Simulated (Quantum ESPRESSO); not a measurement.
# Ta3Ru (P1) in Quantum ESPRESSO: reference runs

Aim: a first look at Ta3Ru with PBE, on the cell as given.

All numbers are computed with Quantum ESPRESSO 7.5; they aren't measurements. Logs are shortened: lines on timing, memory, paths and dates and some standing lists are left out, and cuts for length are marked.

## (1) The crystal as given

The typed cell holds 4 atoms: a = 4.551 Å, b = 4.551 Å, c = 4.551 Å, α = 60.00°, β = 60.00°, γ = 60.00°.

The cell comes from a database or a generator and needn't be the stable form of this composition.

## (2) Single point, PBE

Input file pw.in:

```
&CONTROL
  calculation = 'scf'
  prefix = 'pwscf'
  outdir = './tmp'
  pseudo_dir = './pseudo'
  tprnfor = .true.
  tstress = .true.
  disk_io = 'nowf'
/
&SYSTEM
  ibrav = 0
  nat = 4
  ntyp = 2
  ecutwfc = 60
  ecutrho = 440
  nbnd = 37
  occupations = 'smearing'
  smearing = 'fd'
  degauss = 0.00367493
/
&ELECTRONS
  conv_thr = 8d-10
  electron_maxstep = 120
  mixing_beta = 0.5
/
ATOMIC_SPECIES
Ta   180.9479 Ta_pbe_v1.uspp.F.UPF
Ru   101.0700 Ru_ONCV_PBE-1.0.oncvpsp.upf
CELL_PARAMETERS angstrom
   0.0000000000    3.2182866100    3.2182866100
   3.2182866100    0.0000000000    3.2182866100
   3.2182866100    3.2182866100    0.0000000000
ATOMIC_POSITIONS crystal
Ta     0.2559820100    0.2527722700    0.2304356500
Ta     0.7559820100    0.7527722700    0.7304356500
Ta     0.5059820100    0.5027722700    0.4804356500
Ru     0.9820539800    0.9916832000    0.0586930600
K_POINTS automatic
7 7 7 0 0 0
```

Potentials or basis: SSSP 1.3 efficiency PBE.

Command:

```
$ OMP_NUM_THREADS=1 pw.x -in pw.in > pw.out
```

pw.out:

```text
This program is part of the open-source Quantum ESPRESSO suite
     for quantum simulation of materials; please cite
[... 6 lines left out ...]
     --------------------
     sticks:   dense  smooth     PW     G-vecs:    dense   smooth      PW
     Sum        2233    1237    361                70049    28325    4477

     Using Slab Decomposition

     bravais-lattice index     =            0
     lattice parameter (alat)  =       8.6008  a.u.
     unit-cell volume          =     449.8842 (a.u.)^3
     number of atoms/cell      =            4
     number of atomic types    =            2
     number of electrons       =        55.00
     number of Kohn-Sham states=           37
     kinetic-energy cutoff     =      60.0000  Ry
     charge density cutoff     =     440.0000  Ry
     scf convergence threshold =      8.0E-10
     mixing beta               =       0.5000
     number of iterations used =            8  plain     mixing
     Exchange-correlation= PBE
                           (   1   4   3   4   0   0   0)

     celldm(1)=   8.600795  celldm(2)=   0.000000  celldm(3)=   0.000000
     celldm(4)=   0.000000  celldm(5)=   0.000000  celldm(6)=   0.000000

     crystal axes: (cart. coord. in units of alat)
               a(1) = (   0.000000   0.707107   0.707107 )
               a(2) = (   0.707107   0.000000   0.707107 )
               a(3) = (   0.707107   0.707107   0.000000 )

     reciprocal axes: (cart. coord. in units 2 pi/alat)
               b(1) = ( -0.707107  0.707107  0.707107 )
               b(2) = (  0.707107 -0.707107  0.707107 )
               b(3) = (  0.707107  0.707107 -0.707107 )

     PseudoPot. # 1 for Ta read from file:
     Ta_pbe_v1.uspp.F.UPF
     Pseudo is Ultrasoft + core correction, Zval = 13.0
     Generated by new atomic code, or converted to UPF format
     Using radial grid of  921 points,  7 beta functions with:
                l(1) =   0
                l(2) =   0
                l(3) =   1
                l(4) =   1
                l(5) =   2
                l(6) =   2
                l(7) =   3
     Q(r) pseudized with  6 coefficients,  rinner =    1.300   1.300   1.300
                                                       1.300   1.300   1.300
                                                       1.300

     PseudoPot. # 2 for Ru read from file:
     Ru_ONCV_PBE-1.0.oncvpsp.upf
     Pseudo is Norm-conserving, Zval = 16.0
     Generated using ONCVPSP code by D. R. Hamann
     Using radial grid of 1458 points,  6 beta functions with:
                l(1) =   0
                l(2) =   0
                l(3) =   1
                l(4) =   1
                l(5) =   2
                l(6) =   2

     atomic species   valence    mass     pseudopotential
     Ta               13.00   180.94790     Ta( 1.00)
     Ru               16.00   101.07000     Ru( 1.00)

     No symmetry found

   Cartesian axes

     site n.     atom                  positions (alat units)
         1        Ta     tau(   1) = (   0.3416796   0.3439492   0.3597436  )
         2        Ta     tau(   2) = (   1.0487864   1.0510560   1.0668504  )
         3        Ta     tau(   3) = (   0.6952330   0.6975026   0.7132970  )
         4        Ru     tau(   4) = (   0.7427282   0.7359193   1.3956429  )

     number of k points=   172  Fermi-Dirac smearing, width (Ry)=  0.0037

     Number of k-points >= 100: set verbosity='high' to print them.

     Dense  grid:    70049 G-vectors     FFT dimensions: (  60,  60,  60)

     Smooth grid:    28325 G-vectors     FFT dimensions: (  45,  45,  45)

     Initial potential from superposition of free atoms

     starting charge      54.9961, renormalised to      55.0000

     negative rho (up, down):  2.805E-01 0.000E+00
     Starting wfcs are   49 randomized atomic wfcs

     Self-consistent Calculation

     iteration #  1     ecut=    60.00 Ry     beta= 0.50
     Davidson diagonalization with overlap
     ethr =  1.00E-02,  avg # of iterations =  2.0

     Threshold (ethr) on eigenvalues was too large:
     Diagonalizing with lowered threshold

     Davidson diagonalization with overlap
     ethr =  6.01E-04,  avg # of iterations =  1.0

     negative rho (up, down):  2.871E-01 0.000E+00

     total energy              =    -614.08027617 Ry
     estimated scf accuracy    <       0.33459555 Ry

     iteration #  2     ecut=    60.00 Ry     beta= 0.50
     Davidson diagonalization with overlap
     ethr =  6.08E-04,  avg # of iterations =  2.4

     negative rho (up, down):  2.886E-01 0.000E+00

     total energy              =    -613.97451976 Ry
     estimated scf accuracy    <       2.08934115 Ry

     iteration #  3     ecut=    60.00 Ry     beta= 0.50
     Davidson diagonalization with overlap
     ethr =  6.08E-04,  avg # of iterations =  2.4

     negative rho (up, down):  2.919E-01 0.000E+00

     total energy              =    -614.21489466 Ry
     estimated scf accuracy    <       0.03495794 Ry

     iteration #  4     ecut=    60.00 Ry     beta= 0.50
     Davidson diagonalization with overlap
     ethr =  6.36E-05,  avg # of iterations =  2.1

     negative rho (up, down):  2.940E-01 0.000E+00

     total energy              =    -614.21911370 Ry
     estimated scf accuracy    <       0.01438277 Ry

     iteration #  5     ecut=    60.00 Ry     beta= 0.50
     Davidson diagonalization with overlap
     ethr =  2.62E-05,  avg # of iterations =  1.9

     negative rho (up, down):  2.953E-01 0.000E+00

     total energy              =    -614.22120916 Ry
     estimated scf accuracy    <       0.00046702 Ry

     iteration #  6     ecut=    60.00 Ry     beta= 0.50
     Davidson diagonalization with overlap
     ethr =  8.49E-07,  avg # of iterations =  4.2

     negative rho (up, down):  2.960E-01 0.000E+00

     total energy              =    -614.22127307 Ry
     estimated scf accuracy    <       0.00008509 Ry

     iteration #  7     ecut=    60.00 Ry     beta= 0.50
     Davidson diagonalization with overlap
     ethr =  1.55E-07,  avg # of iterations =  2.2

     negative rho (up, down):  2.961E-01 0.000E+00

     total energy              =    -614.22127736 Ry
     estimated scf accuracy    <       0.00009209 Ry

     iteration #  8     ecut=    60.00 Ry     beta= 0.50
     Davidson diagonalization with overlap
     ethr =  1.55E-07,  avg # of iterations =  1.2

     negative rho (up, down):  2.961E-01 0.000E+00

     total energy              =    -614.22128895 Ry
     estimated scf accuracy    <       0.00000233 Ry

     iteration #  9     ecut=    60.00 Ry     beta= 0.50
     Davidson diagonalization with overlap
     ethr =  4.23E-09,  avg # of iterations =  3.1

     negative rho (up, down):  2.961E-01 0.000E+00

     total energy              =    -614.22128946 Ry
     estimated scf accuracy    <       0.00000012 Ry

     iteration # 10     ecut=    60.00 Ry     beta= 0.50
     Davidson diagonalization with overlap
     ethr =  2.24E-10,  avg # of iterations =  2.5

     negative rho (up, down):  2.961E-01 0.000E+00

     total energy              =    -614.22128948 Ry
     estimated scf accuracy    <       0.00000003 Ry

     iteration # 11     ecut=    60.00 Ry     beta= 0.50
     Davidson diagonalization with overlap
     ethr =  5.02E-11,  avg # of iterations =  1.8

     negative rho (up, down):  2.961E-01 0.000E+00

     End of self-consistent calculation

     Number of k-points >= 100: set verbosity='high' to print the bands.

     the Fermi energy is    20.2511 ev

!    total energy              =    -614.22128948 Ry
     estimated scf accuracy    <          2.5E-10 Ry
     smearing contrib. (-TS)   =      -0.00085668 Ry
     internal energy E=F+TS    =    -614.22043281 Ry

     The total energy is F=E-TS. E is the sum of the following terms:
     one-electron contribution =     -90.73719732 Ry
     hartree contribution      =      75.99885284 Ry
     xc contribution           =    -146.77620242 Ry
     ewald contribution        =    -452.70588590 Ry

     convergence has been achieved in  11 iterations

     negative rho (up, down):  2.961E-01 0.000E+00

     Forces acting on atoms (cartesian axes, Ry/au):

     atom    1 type  1   force =     0.02556768    0.01881570   -0.00782091
     atom    2 type  1   force =     0.03306786    0.02746599   -0.02062201
     atom    3 type  1   force =     0.03133257    0.02353945   -0.01398235
     atom    4 type  2   force =    -0.08996810   -0.06982114    0.04242528

     Total force =     0.140864     Total SCF correction =     0.000018

     Computing stress (Cartesian axis) and pressure

     negative rho (up, down):  2.961E-01 0.000E+00
          total   stress  (Ry/bohr**3)                   (kbar)     P=       70.30
   0.00050779   0.00000176  -0.00000862           74.70        0.26       -1.27
   0.00000176   0.00047854  -0.00001072            0.26       70.40       -1.58
  -0.00000862  -0.00001072   0.00044730           -1.27       -1.58       65.80

=------------------------------------------------------------------------------=
   JOB DONE.
=------------------------------------------------------------------------------=
```

Run time: 6.9 min. Hardware: 1 thread of AMD EPYC 7R13 (Zen 3), shared host; peak memory 0.83 GiB.

What came out:

- Free energy: -8356.9064 eV
- Pressure: 7.0 GPa
- Largest force: 3.125 eV/Å
- Band gap on the k mesh: none (metal or under the smearing width)

Forces in eV/Å, atoms in the order of the input:
```
Ta   0.657  0.484 -0.201
Ta   0.850  0.706 -0.530
Ta   0.806  0.605 -0.360
Ru  -2.313 -1.795  1.091
```

Stress tensor (GPa, compression positive):
```
 7.47  0.03 -0.13
 0.03  7.04 -0.16
-0.13 -0.16  6.58
```

Levels at points of the mesh, in eV from the Fermi level:
```csv
k point,band 24,band 25,band 26,band 27,band 28,band 29,band 30,band 31,band 32,band 33
"(0.00, 0.00, 0.00)",-1.82,-1.73,-0.38,-0.16,-0.14,0.68,0.88,4.47,4.51,4.96
```

Caveat: forces of over 1 eV/Å show positions far from the minimum, so gaps and moduli don't describe the material at rest. The run has no spin-orbit coupling, so splittings on Ta are missing.
